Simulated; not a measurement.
# CO on a TiAl₃(110) slab cut from the I4/mmm phase: a line through a two-coordinate scan

How does the energy of CO on a TiAl₃(110) slab cut from the I4/mmm phase (8 atoms of substrate and one adsorbate in a 1 × 1 cell) vary with tilt of the C9-O10 axis from the surface normal, at height of C9 above the plane of Al8 = 2.70 Å?

Computed with an electronic-structure code (DFT PBE, scalar-relativistic, plane waves, PAW, unless a step's input says otherwise).

14 further runs of the same task are left out: 14 set aside as unsound or not needed. Runs told in other sessions of the task aren't counted.

## (1) Starting point

Symmetry: Cmm2, No. 35, orthorhombic system. The conventional cell has a = 5.438 Å, b = 8.622 Å, c = 22.136 Å, α = 90.00°, β = 90.00°, γ = 90.00°. Al (site symmetry 2) is surrounded by 5 Al at 2.72 to 2.89 Å and 2 Ti at 2.89 Å. Ti (site symmetry mm2) has 11 Al at 2.72 to 2.93 Å in its first shell of neighbours. Around Al (site symmetry mm2) lie 3 Ti at 2.71 to 2.72 Å and 8 Al at 2.89 to 2.93 Å. Around Al (site symmetry 2) lie 7 Al at 2.72 to 2.93 Å and 4 Ti at 2.84 to 2.93 Å. Ti (site symmetry mm2) has 7 Al at 2.71 to 2.84 Å and 1 C at 2.76 Å in its first shell of neighbours. Around Al (site symmetry mm2) lie 3 Ti at 2.72 to 2.78 Å and 4 Al at 2.87 Å. C (site symmetry mm2) is surrounded by 1 O at 1.16 Å. Around O (site symmetry mm2) lie 1 C at 1.16 Å.

Structure file:

```
CELL_PARAMETERS angstrom
5.09697 0.00000 0.00000
2.19616 4.59957 0.00000
0.00000 0.00000 22.13618
ATOMIC_POSITIONS crystal
Al 0.50000 0.00000 0.18070
Al 0.00000 0.50000 0.18070
Ti 0.50000 0.50000 0.24211
Al 0.00000 0.00000 0.24211
Al 0.00000 0.50000 0.30763
Al 0.50000 0.00000 0.30763
Ti 0.00000 0.00000 0.36466
Al 0.50000 0.50000 0.36755
C 0.00000 0.00000 0.48952
O 0.00000 0.00000 0.54193
```

This is the geometry of the first run shown, built on a cell relaxed beforehand with the same method.

## (2) The scan

Atoms count from 1 in the order of the input.

CO stands on one site of a rigid substrate while its tilt and height are varied at a fixed bond length.

The axes are (1) tilt of the C9-O10 axis from the surface normal: 7 values from 0 to 90 °; (2) height of C9 above the plane of Al8: 6 values from 2.00 to 3.55 Å.

Nothing else is relaxed. Points are written as (first, second).

## (3) The run at (0°, 2.70 Å)

The cell repeats along c, and a dipole correction in the vacuum removes the field between the copies.

input.yaml reads:

```yaml
crystal:
  lattice:
    - [5.0969736982, 0.0, 0.0]
    - [2.1961599276, 4.5995676375, 0.0]
    - [0.0, 0.0, 22.1361793001]
  atoms:
    - { symbol: Al, position: [0.5, 0.0, 0.1806996567] }
    - { symbol: Al, position: [0.0, 0.5, 0.1806996567] }
    - { symbol: Ti, position: [0.5, 0.5, 0.2421138092] }
    - { symbol: Al, position: [0.0, 0.0, 0.2421138092] }
    - { symbol: Al, position: [0.0, 0.5, 0.3076271391] }
    - { symbol: Al, position: [0.5, 0.0, 0.3076271391] }
    - { symbol: Ti, position: [0.0, 0.0, 0.3646643612] }
    - { symbol: Al, position: [0.5, 0.5, 0.3675512016] }
    - { symbol: C, position: [0.0, 0.0, 0.4895234698] }
    - { symbol: O, position: [0.0, 0.0, 0.5419263703] }
basis:
  ecutwfc: 420
kpoints:
  mp_grid: { grid: [6, 6, 1] }
hamiltonian:
  xc: pbe
  pseudopotentials: { kind: paw, paw: { folder: soft_1 } }
scf:
  occupations: { method: gaussian, width: 0.1 }
output:
  forces: true
  eigenvalues: true
efield:
  axis: 3
  dipole_correction: true
  ramp_width: 0.04
```

Launch:

```
dft run input.yaml --threads 1 --pin off --max-ram 3072MiB --backend cpu --events-out ev --progress --plain --runs-dir out
```

Output, cut to the lines that bear on the results:

```text
Warning: RAYON_NUM_THREADS=1 ignored (pool sized by the plan → 1); use --threads N
[...]
Pseudopotentials: kind: paw
Pseudopotential: Al, paw, valence charge 3, recommended cutoff 420 eV (normal), <dir>
Pseudopotential: Ti, paw, valence charge 12, recommended cutoff 420 eV (normal), <dir>
Pseudopotential: C, paw, valence charge 4, recommended cutoff 420 eV (normal), <dir>
Pseudopotential: O, paw, valence charge 6, recommended cutoff 420 eV (normal), <dir>
Functional definition: PBE
[...]
Crystal: 10 atoms, lattice volume = 518.958 Å³
Basis set: ecut = 420 eV, 10183 PW (Γ), exchange–correlation on 72×72×300 points (8 copies of the dense FFT grid, shifted against one another)
Bands: 36, of which v1, the nominal top of the filled ones, is band 26 counted from 1 (25 counted from 0)
Symmetry: 4 space group operations
Space group: Cmm2 (ITA 35), of the structure as read, at distance tolerance 8.0e-5 Å
k-points: 13 of 36
[...]
SCF iter   1: F=—  HF=-9043.211899 eV  |F-HF|=—  |Δ(HF+E_count)|=         —  Δρ=3.50e-2  dr2=2.32e1  ethr=3.10e-3  p=-0.000 e·Å  D=-1.48e-7 V/Å  ΔV_dip=0.00 eV  dr2_dipole=1.48e-1  V_vac-E_F(+/−)=7.19/7.19 eV  ⟨swp⟩=8.2  Hψ=2510  notcnv=0
[...]
SCF iter  11: F=-9039.436450 eV  HF=-9039.436450 eV  |F-HF|=2.38e-8  |Δ(HF+E_count)|=   5.32e-8  Δρ=1.79e-6  dr2=3.71e-8  ethr=1.92e-10  p=-0.005 e·Å  D=-1.62e-3 V/Å  ΔV_dip=0.04 eV  dr2_dipole=2.99e-9  V_vac-E_F(+/−)=4.25/4.21 eV  ⟨swp⟩=17.2  Hψ=2519  notcnv=0
[...]
SCF converged after 11 iterations
Free energy (F): -9039.436450 eV
[...]
E sigma→0 (E₀):  -9039.415830 eV
Entropy (-TS):   -0.041241 eV (-4.124 meV/atom)
Fermi energy:    -0.370698 eV
Dipole field:    D = -0.001576 V/Å  (p = -0.004519 e·Å, saw-weighted, corrected)
Work function:   Φ+ = 4.2462 eV   Φ− = 4.2113 eV
Levels:          The Fermi level and band energies are counted from a zero that moves with the ramp; work functions are not
[...]
--- Forces (eV/Å), atoms counted from 1 ---
  atom   1  Al    -0.00000000     0.00000000     0.58841947
  atom   2  Al     0.00000000     0.00000000     0.58841947
  atom   3  Ti     0.00000000     0.00000000    -0.50999065
  atom   4  Al     0.00000000     0.00000000    -0.72447835
  atom   5  Al     0.00000000     0.00000000    -0.02211900
  atom   6  Al     0.00000000     0.00000000    -0.02211900
  atom   7  Ti     0.00000000     0.00000000     1.13520674
  atom   8  Al     0.00000000    -0.00000000     0.08419109
[...]
--- Band table (eV; the first three rows and the last of 13) ---
[...]
```

Run time: 21 s. Hardware: 1 thread of Arm Neoverse V2, shared host; peak memory 0.63 GiB.

From the log: work function 4.25 eV (top face), 4.21 eV (bottom face).

## (4) Grid point (15°, 2.70 Å)

input.yaml, as its differences from that of step 3:

```diff
@@ -15,3 +15,3 @@
     - { symbol: C, position: [0.0, 0.0, 0.4895234698] }
-    - { symbol: O, position: [0.0, 0.0, 0.5419263703] }
+    - { symbol: O, position: [0.0589035985, 0.0, 0.5401407848] }
 basis:
```

Launch:

```
dft run input.yaml --threads 1 --pin off --max-ram 3072MiB --backend cpu --events-out ev --progress --plain --runs-dir out
```

Output, cut to the lines that bear on the results:

```text
[...]
SCF converged after 11 iterations
Free energy (F): -9039.413340 eV
[...]
E sigma→0 (E₀):  -9039.392714 eV
Entropy (-TS):   -0.041251 eV (-4.125 meV/atom)
Fermi energy:    -0.363061 eV
Dipole field:    D = -0.000588 V/Å  (p = -0.001686 e·Å, saw-weighted, corrected)
Work function:   Φ+ = 4.2221 eV   Φ− = 4.2091 eV
Levels:          The Fermi level and band energies are counted from a zero that moves with the ramp; work functions are not
[...]
--- Forces (eV/Å), atoms counted from 1 ---
  atom   1  Al     0.00061096     0.00037663     0.58909187
  atom   2  Al    -0.00475390     0.00078185     0.58891714
  atom   3  Ti     0.01117048     0.00052591    -0.51438012
  atom   4  Al    -0.00387843    -0.00042066    -0.71955666
  atom   5  Al    -0.00710227     0.00630266    -0.02042287
  atom   6  Al     0.00240202    -0.00952798    -0.02306287
  atom   7  Ti    -0.06826145    -0.02030597     1.09511793
  atom   8  Al    -0.01610110     0.05287872     0.07952433
[...]
--- Band table (eV; the first three rows and the last of 20) ---
[...]
```

It took 33 s on 1 thread of Arm Neoverse V2, shared host; peak memory 0.69 GiB.

From the log: work function 4.22 eV.

## (5) Point (30°, 2.70 Å)

input.yaml, as its differences from that of step 4:

```diff
@@ -15,3 +15,3 @@
     - { symbol: C, position: [0.0, 0.0, 0.4895234698] }
-    - { symbol: O, position: [0.0589035985, 0.0, 0.5401407848] }
+    - { symbol: O, position: [0.1137930141, 0.0, 0.5349057129] }
 basis:
```

Launch:

```
dft run input.yaml --threads 1 --pin off --max-ram 3072MiB --backend cpu --events-out ev --progress --plain --runs-dir out
```

Output, cut to the lines that bear on the results:

```text
Warning: RAYON_NUM_THREADS=1 ignored (pool sized by the plan → 1); use --threads N
[...]
[... 6 set-up lines as earlier in the session ...]
[...]
Crystal: 10 atoms, lattice volume = 518.958 Å³
Basis set: ecut = 420 eV, 10183 PW (Γ), exchange–correlation on 72×72×300 points (8 copies of the dense FFT grid, shifted against one another)
Bands: 36, of which v1, the nominal top of the filled ones, is band 26 counted from 1 (25 counted from 0)
Symmetry: 1 space group operations
Space group: P1 (ITA 1), of the structure as read, at distance tolerance 8.0e-5 Å
[...]
SCF converged after 11 iterations
Free energy (F): -9039.345585 eV
[...]
E sigma→0 (E₀):  -9039.324927 eV
Entropy (-TS):   -0.041315 eV (-4.132 meV/atom)
Fermi energy:    -0.340853 eV
Dipole field:    D = 0.002261 V/Å  (p = 0.006484 e·Å, saw-weighted, corrected)
Work function:   Φ+ = 4.1524 eV   Φ− = 4.2025 eV
Levels:          The Fermi level and band energies are counted from a zero that moves with the ramp; work functions are not
[...]
--- Forces (eV/Å), atoms counted from 1 ---
  atom   1  Al     0.00131021     0.00053488     0.59099122
  atom   2  Al    -0.00820299     0.00175718     0.59034113
  atom   3  Ti     0.02071382     0.00136292    -0.52749166
  atom   4  Al    -0.00724161    -0.00111544    -0.70424508
  atom   5  Al    -0.01306236     0.01193285    -0.01531043
  atom   6  Al     0.00460343    -0.01778561    -0.02563537
  atom   7  Ti    -0.12864996    -0.03609728     0.97896878
  atom   8  Al    -0.02877077     0.09142353     0.06412986
[...]
--- Band table (eV; the first three rows and the last of 20) ---
[...]
```

Wall time 33 s (1 thread of Arm Neoverse V2, shared host); peak memory 0.69 GiB.

Read from this run: work function 4.15 eV (top face), 4.20 eV (bottom face); dipole along +c 0.006 e·Å per cell.

## (6) Point (45°, 2.70 Å)

input.yaml, as its differences from that of step 5:

```diff
@@ -15,3 +15,3 @@
     - { symbol: C, position: [0.0, 0.0, 0.4895234698] }
-    - { symbol: O, position: [0.1137930141, 0.0, 0.5349057129] }
+    - { symbol: O, position: [0.1609276239, 0.0, 0.5265779161] }
 basis:
```

Launch:

```
dft run input.yaml --threads 1 --pin off --max-ram 3072MiB --backend cpu --events-out ev --progress --plain --runs-dir out
```

Output, cut to the lines that bear on the results:

```text
[...]
SCF converged after 11 iterations
Free energy (F): -9039.238605 eV
[...]
E sigma→0 (E₀):  -9039.217840 eV
Entropy (-TS):   -0.041530 eV (-4.153 meV/atom)
Fermi energy:    -0.306186 eV
Dipole field:    D = 0.006585 V/Å  (p = 0.018886 e·Å, saw-weighted, corrected)
Work function:   Φ+ = 4.0459 eV   Φ− = 4.1917 eV
Levels:          The Fermi level and band energies are counted from a zero that moves with the ramp; work functions are not
[...]
--- Forces (eV/Å), atoms counted from 1 ---
  atom   1  Al     0.00187515     0.00038320     0.59376097
  atom   2  Al    -0.00863111     0.00269238     0.59257883
  atom   3  Ti     0.02546130     0.00274511    -0.54783545
  atom   4  Al    -0.00879799    -0.00237827    -0.67827089
  atom   5  Al    -0.01588433     0.01501935    -0.00700972
  atom   6  Al     0.00515267    -0.02229484    -0.02866903
  atom   7  Ti    -0.17182114    -0.04202330     0.80027084
  atom   8  Al    -0.03194788     0.09890412     0.03471224
[...]
--- Band table (eV; the first three rows and the last of 20) ---
[...]
```

Wall time 33 s (1 thread of Arm Neoverse V2, shared host); peak memory 0.69 GiB.

From the log: work function 4.05 eV (top face), 4.19 eV (bottom face); dipole along +c 0.019 e·Å per cell.

## (7) Grid point (75°, 2.70 Å)

input.yaml, as its differences from that of step 6:

```diff
@@ -15,3 +15,3 @@
     - { symbol: C, position: [0.0, 0.0, 0.4895234698] }
-    - { symbol: O, position: [0.1609276239, 0.0, 0.5265779161] }
+    - { symbol: O, position: [0.2198312224, 0.0, 0.5030863385] }
 basis:
```

Launch:

```
dft run input.yaml --threads 1 --pin off --max-ram 3072MiB --backend cpu --events-out ev --progress --plain --runs-dir out
```

Output, cut to the lines that bear on the results:

```text
[...]
SCF converged after 11 iterations
Free energy (F): -9038.970864 eV
[...]
E sigma→0 (E₀):  -9038.949852 eV
Entropy (-TS):   -0.042023 eV (-4.202 meV/atom)
Fermi energy:    -0.250966 eV
Dipole field:    D = 0.013991 V/Å  (p = 0.040127 e·Å, saw-weighted, corrected)
Work function:   Φ+ = 3.8647 eV   Φ− = 4.1744 eV
Levels:          The Fermi level and band energies are counted from a zero that moves with the ramp; work functions are not
[...]
--- Forces (eV/Å), atoms counted from 1 ---
  atom   1  Al     0.00078531     0.00117403     0.59840137
  atom   2  Al     0.00712064    -0.00013258     0.59635981
  atom   3  Ti    -0.00524196     0.00377094    -0.58546101
  atom   4  Al     0.00241657    -0.00542004    -0.62816986
  atom   5  Al     0.00675631    -0.00192600     0.00927546
  atom   6  Al    -0.00472085     0.00545761    -0.02605071
  atom   7  Ti    -0.15646698    -0.00031983     0.41543526
  atom   8  Al     0.02253064    -0.04898508    -0.05691654
[...]
--- Band table (eV; the first three rows and the last of 20) ---
[...]
```

Run time: 33 s. Hardware: 1 thread of Arm Neoverse V2, shared host; peak memory 0.69 GiB.

This gives work function 3.86 eV (top face), 4.17 eV (bottom face); dipole along +c 0.040 e·Å per cell.

[end of part 1 of 2]
